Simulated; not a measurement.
**Cs2NaScCl6: a frozen normal mode**

Aim: for Cs2NaScCl6, freeze in mode 25 at growing amplitude.

Program: an electronic-structure code. Level of theory: DFT PBEsol, scalar-relativistic, plane waves, PAW. These are calculated values, not measurements.

2 further runs of the same task are left out: 2 that didn't finish.

**1. The system as given**

Symmetry: Fm-3m, No. 225, cubic system. Conventional cell: a = 10.421 Å, b = 10.421 Å, c = 10.421 Å, α = 90.00°, β = 90.00°, γ = 90.00°. Around Cs (site symmetry -43m) lie 12 Cl at 3.69 Å. Na (site symmetry m-3m) is surrounded by 6 Cl at 2.74 Å. Around Sc (site symmetry m-3m) lie 6 Cl at 2.47 Å. Cl (site symmetry 4mm) has 1 Sc at 2.47 Å and 1 Na at 2.74 Å as nearest neighbours.

As a file:

```xyz
10
Lattice="0.0000 5.2105 5.2105 5.2105 0.0000 5.2105 5.2105 5.2105 0.0000" Properties=species:S:1:pos:R:3 pbc="T T T"
Cs    7.8158    7.8158    7.8158
Cs    2.6053    2.6053    2.6053
Na    5.2105    5.2105    5.2105
Sc    0.0000    0.0000    0.0000
Cl    2.4708    5.2105    5.2105
Cl    5.2105    5.2105    2.4708
Cl    7.9502    5.2105    5.2105
Cl    5.2105    2.4708    5.2105
Cl    5.2105    7.9502    5.2105
Cl    5.2105    5.2105    7.9502
```

It goes back to an entry of the Materials Project, which need not be the stable form.

It is the result of an earlier relaxation at this level (volume 28.29 Å³/atom; gap on the mesh: 3.97 eV).

**2. The reference cell**

Reference values: F = -21144.6236 eV; pressure -0.01 GPa; largest force 0.005 eV/Å; gap on the mesh 3.97 eV. It was computed beforehand with the settings of the runs below.

**3. The scan: a frozen normal mode**

Mode 25 of the phonon run on this cell, counted from the lowest, is frozen in: each atom moves by x times its row below, so x is the largest displacement.

```
atom      ux      uy      uz
 Cs1   0.000   0.000   0.000
 Cs2   0.000   0.000   0.000
 Na3   0.000   0.000   0.000
 Sc4   0.000   0.000   0.000
 Cl5   0.500   0.000   0.000
 Cl6   0.000   0.000   0.500
 Cl7  -0.500   0.000   0.000
 Cl8   0.000  -1.000   0.000
 Cl9   0.000   1.000   0.000
Cl10   0.000   0.000  -0.500
```

**4. At x = -0.120 Å**

File input.yaml:

```yaml
crystal:
  lattice:
    - [0.0, 5.2105219256, 5.2105219256]
    - [5.2105219256, 0.0, 5.2105219256]
    - [5.2105219256, 5.2105219256, 0.0]
  atoms:
    - { symbol: Cs, position: [0.75, 0.75, 0.75] }
    - { symbol: Cs, position: [0.25, 0.25, 0.25] }
    - { symbol: Na, position: [0.5, 0.5, 0.5] }
    - { symbol: Sc, position: [0.0, 0.0, 0.0] }
    - { symbol: Cl, position: [0.7686577586, 0.2313422414, 0.2313422414] }
    - { symbol: Cl, position: [0.2313422414, 0.2313422414, 0.7686577586] }
    - { symbol: Cl, position: [0.2313422414, 0.7686577586, 0.7686577586] }
    - { symbol: Cl, position: [0.2486149832, 0.7513850168, 0.2486149832] }
    - { symbol: Cl, position: [0.7513850168, 0.2486149832, 0.7513850168] }
    - { symbol: Cl, position: [0.7686577586, 0.7686577586, 0.2313422414] }
basis:
  ecutwfc: 420
kpoints:
  mp_grid: { grid: [4, 4, 4] }
hamiltonian:
  xc: pbesol
scf:
  occupations: { method: gaussian, width: 0.05 }
output:
  forces: true
  stress: true
  eigenvalues: true
```

Run with:

```console
> dft run input.yaml --threads 2 --pin off --max-ram 5120MiB --backend cpu --events-out ev --progress --plain --runs-dir out
```

The program printed, cut to the lines that bear on the results:

```text
Warning: RAYON_NUM_THREADS=2 ignored (pool sized by the plan → 2); use --threads N
[...]
Pseudopotentials: kind: paw
Pseudopotential: Cs, paw, valence charge 9, recommended cutoff 420 eV (normal), Cs.paw
Pseudopotential: Na, paw, valence charge 9, recommended cutoff 420 eV (normal), Na.paw
Pseudopotential: Sc, paw, valence charge 11, recommended cutoff 420 eV (normal), Sc.paw
Pseudopotential: Cl, paw, valence charge 7, recommended cutoff 420 eV (normal), Cl.paw
Functional definition: PBEsol
[...]
Crystal: 10 atoms, lattice volume = 282.927 Å³
Basis set: ecut = 420 eV, 5577 PW (Γ), exchange–correlation on 100×100×100 points (8 copies of the dense FFT grid, shifted against one another)
[...]
E sigma→0 (E₀):  -21144.501782 eV
Fermi energy:    4.502399 eV
[...]
--- Forces (eV/Å), atoms counted from 1 ---
  atom   1  Cs    -0.00000000     0.00000000    -0.00000000
  atom   2  Cs     0.00000000     0.00000000     0.00000000
  atom   3  Na     0.00000000     0.00000000     0.00000000
  atom   4  Sc    -0.00000000     0.00000000     0.00000000
  atom   5  Cl     0.41322200     0.00000000     0.00000000
  atom   6  Cl     0.00000000     0.00000000     0.41322200
  atom   7  Cl    -0.41322200     0.00000000     0.00000000
  atom   8  Cl     0.00000000    -0.58923047     0.00000000
[...]
--- Stress (GPa, compression-positive) ---
        0.802607       0.000000       0.000000
        0.000000      -0.744600       0.000000
        0.000000       0.000000       0.802607
  P = ⅓ Tr σ = 0.2869 GPa (2.869 kbar)
--- Band table (eV; the first three rows and the last of 13) ---
[...]
```

It took 5.9 s on 2 threads of Intel Xeon Platinum 8488C (Sapphire Rapids), shared host; peak memory 0.79 GiB.

**5. Changing settings: xc_grid 2**

Changes to input.yaml since step 4:

```diff
@@ -18,2 +18,3 @@
   ecutwfc: 420
+  xc_grid: 2
 kpoints:
@@ -26,3 +27,3 @@
   forces: true
+  eigenvalues: true
   stress: true
-  eigenvalues: true
```

Run with:

```console
> dft run input.yaml --threads 2 --pin off --max-ram 5120MiB --backend cpu --events-out ev --progress --plain --runs-dir out
```

The program printed, cut to the lines that bear on the results:

```text
Warning: RAYON_NUM_THREADS=2 ignored (pool sized by the plan → 2); use --threads N
[...]
[... 5 set-up lines as earlier in the session ...]
[...]
  atom   5  Cl     0.41322200     0.00000000     0.00000000
  atom   6  Cl     0.00000000     0.00000000     0.41322200
  atom   7  Cl    -0.41322200     0.00000000     0.00000000
  atom   8  Cl     0.00000000    -0.58923047     0.00000000
[...]
--- Stress (GPa, compression-positive) ---
        0.802607       0.000000       0.000000
        0.000000      -0.744600       0.000000
        0.000000       0.000000       0.802607
  P = ⅓ Tr σ = 0.2869 GPa (2.869 kbar)
--- Band table (eV; the first three rows and the last of 13) ---
[...]
```

It took 5.4 s on 2 threads of Intel Xeon Platinum 8488C (Sapphire Rapids), shared host; peak memory 0.79 GiB.

```tsv
run	ending	energy change	pressure (GPa)	gap (eV)	force (eV/Å)	cycles	time
step 4	converged	0	0.3	3.98	0.59	7	5.9 s
variant	converged	0.0 meV/atom	0.3	3.98	0.59	7	5.4 s
```

The changed keys (xc_grid) make no visible difference here (energy 0.0 meV/atom).

**6. Point x = 0.090 Å**

File input.yaml:

```yaml
crystal:
  lattice:
    - [0.0, 5.2105219256, 5.2105219256]
    - [5.2105219256, 0.0, 5.2105219256]
    - [5.2105219256, 5.2105219256, 0.0]
  atoms:
    - { symbol: Cs, position: [0.75, 0.75, 0.75] }
    - { symbol: Cs, position: [0.25, 0.25, 0.25] }
    - { symbol: Na, position: [0.5, 0.5, 0.5] }
    - { symbol: Sc, position: [0.0, 0.0, 0.0] }
    - { symbol: Cl, position: [0.7585819925, 0.2414180075, 0.2414180075] }
    - { symbol: Cl, position: [0.2414180075, 0.2414180075, 0.7585819925] }
    - { symbol: Cl, position: [0.2414180075, 0.7585819925, 0.7585819925] }
    - { symbol: Cl, position: [0.2284634511, 0.7715365489, 0.2284634511] }
    - { symbol: Cl, position: [0.7715365489, 0.2284634511, 0.7715365489] }
    - { symbol: Cl, position: [0.7585819925, 0.7585819925, 0.2414180075] }
basis:
  ecutwfc: 420
kpoints:
  mp_grid: { grid: [4, 4, 4] }
hamiltonian:
  xc: pbesol
scf:
  occupations: { method: gaussian, width: 0.05 }
output:
  forces: true
  stress: true
  eigenvalues: true
  write_density: true
  write_potential: true
  elf: true
  volumetric_format: npy
```

Run with:

```console
> dft run input.yaml --threads 2 --pin off --max-ram 5120MiB --backend cpu --events-out ev --progress --plain --runs-dir out
```

The program printed, cut to the lines that bear on the results:

```text
[...]
SCF converged after 7 iterations
Free energy (F): -21144.547379 eV
[...]
E sigma→0 (E₀):  -21144.547379 eV
Fermi energy:    4.498559 eV
[...]
--- Forces (eV/Å), atoms counted from 1 ---
  atom   1  Cs     0.00000000     0.00000000    -0.00000000
  atom   2  Cs     0.00000000     0.00000000    -0.00000000
  atom   3  Na     0.00000000     0.00000000     0.00000000
  atom   4  Sc    -0.00000000     0.00000000     0.00000000
  atom   5  Cl    -0.23827404     0.00000000     0.00000000
  atom   6  Cl     0.00000000    -0.00000000    -0.23827404
  atom   7  Cl     0.23827404    -0.00000000     0.00000000
  atom   8  Cl     0.00000000     0.63912952     0.00000000
[...]
--- Stress (GPa, compression-positive) ---
       -0.370202       0.000000       0.000000
        0.000000       1.231078       0.000000
        0.000000       0.000000      -0.370202
  P = ⅓ Tr σ = 0.1636 GPa (1.636 kbar)
--- Band table (eV; the first three rows and the last of 13) ---
[...]
```

Wall time 8.1 s (2 threads of Intel Xeon Platinum 8488C (Sapphire Rapids), shared host); peak memory 0.78 GiB.

Axes a, b and c in the maps are those of this run's conventional cell (a, b, c = 7.369, 7.369, 10.421 Å).

Density in a lattice plane of the grid's cell (edges 7.37 and 10.42 Å, at 0.000 of the third edge), which holds Cs and Na and Sc and Cl.

Ten even steps from '0' (-0.07 e/Å³) to '9' (18.91 e/Å³):
```
2100000000000001
0000000000000000
0000000000000000
0000000000000000
0000000000000000
0000000000000000
0000000000000000
0000000000000000
2000000000000000
9300000000000003
2000000000000000
0000000000000000
0000000000000000
0000000000000000
0000000000000000
0000000000000000
0000000000000000
0000000000000000
2100000000000001
3200000000000002
```
Columns run along the first of these edges and rows up along the second, over one cell in 16 and 20 even steps from the bottom left corner. Atoms in the plane (fractional): Cs at (0.50, 0.25), Cs at (0.50, 0.75), Na at (0.00, 0.50), Sc at (0.00, 0.00), Cl at (0.00, 0.23), Cl at (0.00, 0.77).

ELF in the same plane.

Ten even steps from '0' (0.00) to '9' (0.89):
```
7710000000000017
2110000343000011
9972016999610279
5995049858940599
4995069404960599
9983059858950389
7630017999710036
0000000343000000
6500000000000005
1610000000000016
6500000000000005
0000000343000000
7630017999710036
9983059858950389
4995069404960599
5995049858940599
9972016999610279
2110000343000011
7710000000000017
0730000000000037
```
Columns run along the first of these edges and rows up along the second, over one cell in 16 and 20 even steps from the bottom left corner. Atoms in the plane (fractional): Cs at (0.50, 0.25), Cs at (0.50, 0.75), Na at (0.00, 0.50), Sc at (0.00, 0.00), Cl at (0.00, 0.23), Cl at (0.00, 0.77).

Both are smooth fields of the valence electrons: close to the nuclei they are not physical.

Outside the cores ELF peaks at 0.88 in the shell around Cl, 0.8 Å from Cl.

**7. Changing settings: ecutwfc left out**

Changes to input.yaml since step 6:

```diff
@@ -16,4 +16,2 @@
     - { symbol: Cl, position: [0.7585819925, 0.7585819925, 0.2414180075] }
-basis:
-  ecutwfc: 420
 kpoints:
@@ -26,7 +24,3 @@
   forces: true
+  eigenvalues: true
   stress: true
-  eigenvalues: true
-  write_density: true
-  write_potential: true
-  elf: true
-  volumetric_format: npy
```

Run with:

```console
> dft run input.yaml --threads 2 --pin off --max-ram 5120MiB --backend cpu --events-out ev --progress --plain --runs-dir out
```

The program printed, cut to the lines that bear on the results:

```text
Warning: RAYON_NUM_THREADS=2 ignored (pool sized by the plan → 2); use --threads N
[...]
[... 5 set-up lines as earlier in the session ...]
[...]
  atom   5  Cl    -0.23827444    -0.00000000     0.00000000
  atom   6  Cl     0.00000000     0.00000000    -0.23827444
  atom   7  Cl     0.23827444    -0.00000000     0.00000000
  atom   8  Cl    -0.00000000     0.63912908     0.00000000
[...]
--- Stress (GPa, compression-positive) ---
       -0.370202       0.000000       0.000000
        0.000000       1.231079       0.000000
        0.000000       0.000000      -0.370202
  P = ⅓ Tr σ = 0.1636 GPa (1.636 kbar)
--- Band table (eV; the first three rows and the last of 13) ---
[...]
```

It took 5.5 s on 2 threads of Intel Xeon Platinum 8488C (Sapphire Rapids), shared host; peak memory 0.79 GiB.

```tsv
run	ending	energy change	pressure (GPa)	gap (eV)	force (eV/Å)	cycles	time
step 6	converged	0	0.2	3.92	0.64	7	8.1 s
variant	converged	0.0 meV/atom	0.2	3.92	0.64	7	5.5 s
```

The changed keys (ecutwfc) make no visible difference here (energy 0.0 meV/atom).

**8. x = -0.060 Å**

File input.yaml:

```yaml
crystal:
  lattice:
    - [0.0, 5.2105219256, 5.2105219256]
    - [5.2105219256, 0.0, 5.2105219256]
    - [5.2105219256, 5.2105219256, 0.0]
  atoms:
    - { symbol: Cs, position: [0.75, 0.75, 0.75] }
    - { symbol: Cs, position: [0.25, 0.25, 0.25] }
    - { symbol: Na, position: [0.5, 0.5, 0.5] }
    - { symbol: Sc, position: [0.0, 0.0, 0.0] }
    - { symbol: Cl, position: [0.7657789683, 0.2342210317, 0.2342210317] }
    - { symbol: Cl, position: [0.2342210317, 0.2342210317, 0.7657789683] }
    - { symbol: Cl, position: [0.2342210317, 0.7657789683, 0.7657789683] }
    - { symbol: Cl, position: [0.2428574026, 0.7571425974, 0.2428574026] }
    - { symbol: Cl, position: [0.7571425974, 0.2428574026, 0.7571425974] }
    - { symbol: Cl, position: [0.7657789683, 0.7657789683, 0.2342210317] }
basis:
  ecutwfc: 420
kpoints:
  mp_grid: { grid: [4, 4, 4] }
hamiltonian:
  xc: pbesol
scf:
  occupations: { method: gaussian, width: 0.05 }
output:
  forces: true
  stress: true
  eigenvalues: true
```

Run with:

```console
> dft run input.yaml --threads 2 --pin off --max-ram 5120MiB --backend cpu --events-out ev --progress --plain --runs-dir out
```

The program printed, cut to the lines that bear on the results:

```text
[...]
SCF converged after 7 iterations
Free energy (F): -21144.592611 eV
[...]
E sigma→0 (E₀):  -21144.592611 eV
Fermi energy:    4.490564 eV
[...]
--- Forces (eV/Å), atoms counted from 1 ---
  atom   1  Cs     0.00000000     0.00000000     0.00000000
  atom   2  Cs     0.00000000     0.00000000     0.00000000
  atom   3  Na     0.00000000     0.00000000    -0.00000000
  atom   4  Sc     0.00000000    -0.00000000     0.00000000
  atom   5  Cl     0.19438464     0.00000000     0.00000000
  atom   6  Cl     0.00000000     0.00000000     0.19438464
  atom   7  Cl    -0.19438464     0.00000000     0.00000000
  atom   8  Cl    -0.00000000    -0.31645808     0.00000000
[...]
--- Stress (GPa, compression-positive) ---
        0.342017       0.000000       0.000000
        0.000000      -0.499797       0.000000
        0.000000       0.000000       0.342017
  P = ⅓ Tr σ = 0.0614 GPa (0.614 kbar)
--- Band table (eV; the first three rows and the last of 13) ---
[...]
```

Wall time 5.3 s (2 threads of Intel Xeon Platinum 8488C (Sapphire Rapids), shared host); peak memory 0.79 GiB.

**9. A run with other settings**

Changes to input.yaml since step 8:

```diff
@@ -19,3 +19,3 @@
 kpoints:
-  mp_grid: { grid: [4, 4, 4] }
+  mp_grid: { grid: [1, 1, 1] }
 hamiltonian:
@@ -24,5 +24,6 @@
   occupations: { method: gaussian, width: 0.05 }
+  max_iter: 100
 output:
   forces: true
+  eigenvalues: true
   stress: true
-  eigenvalues: true
```

Run with:

```console
> dft run input.yaml --threads 2 --pin off --max-ram 5120MiB --backend cpu --events-out ev --progress --plain --runs-dir out
```

The program printed, cut to the lines that bear on the results:

```text
Warning: RAYON_NUM_THREADS=2 ignored (pool sized by the plan → 2); use --threads N
[...]
[... 5 set-up lines as earlier in the session ...]
[...]
  atom   4  Sc    -0.00000000     0.00000000    -0.00000000
  atom   5  Cl    -0.16577113    -0.00000000     0.00000000
  atom   6  Cl    -0.00000000     0.00000000    -0.16577113
  atom   7  Cl     0.16577113     0.00000000     0.00000000
  atom   8  Cl     0.00000000    -0.50937044     0.00000000
[...]
--- Stress (GPa, compression-positive) ---
        5.285006       0.000000       0.000000
        0.000000       4.426477       0.000000
        0.000000       0.000000       5.285006
  P = ⅓ Tr σ = 4.9988 GPa (49.988 kbar)
--- Band table (eV) ---
[...]
```

Run time: 1.2 s. Hardware: 2 threads of Intel Xeon Platinum 8488C (Sapphire Rapids), shared host; peak memory 0.55 GiB.

**10. Checking the result**

This run ends as converged. Convergence says nothing about whether the input makes sense.

In the input, kpoints.mp_grid.grid is [1, 1, 1]. One k-point can't sample the Brillouin zone of so small a cell.

The way back: set kpoints.mp_grid.grid to [4, 4, 4].

```tsv
run	ending	energy change	pressure (GPa)	gap (eV)	force (eV/Å)	cycles	time
step 8	converged	0	0.1	3.96	0.32	7	5.3 s
altered	converged	+349.6 meV/atom	5.0	3.90	0.51	8	1.2 s
```

Changing the k-point mesh moves the energy by +349.6 meV/atom, and the pressure goes from 0.1 to 5.0 GPa, the gap on the mesh goes from 3.96 to 3.90 eV and the largest force goes from 0.32 to 0.51 eV/Å. Sampling errors of the energy have no fixed sign. A gap read on a mesh depends on which points the mesh holds, and a coarse mesh shifts the density too. Cost: 8 SCF cycles against 7, 1.2 s against 5.3 s.

[end of part 1 of 3]
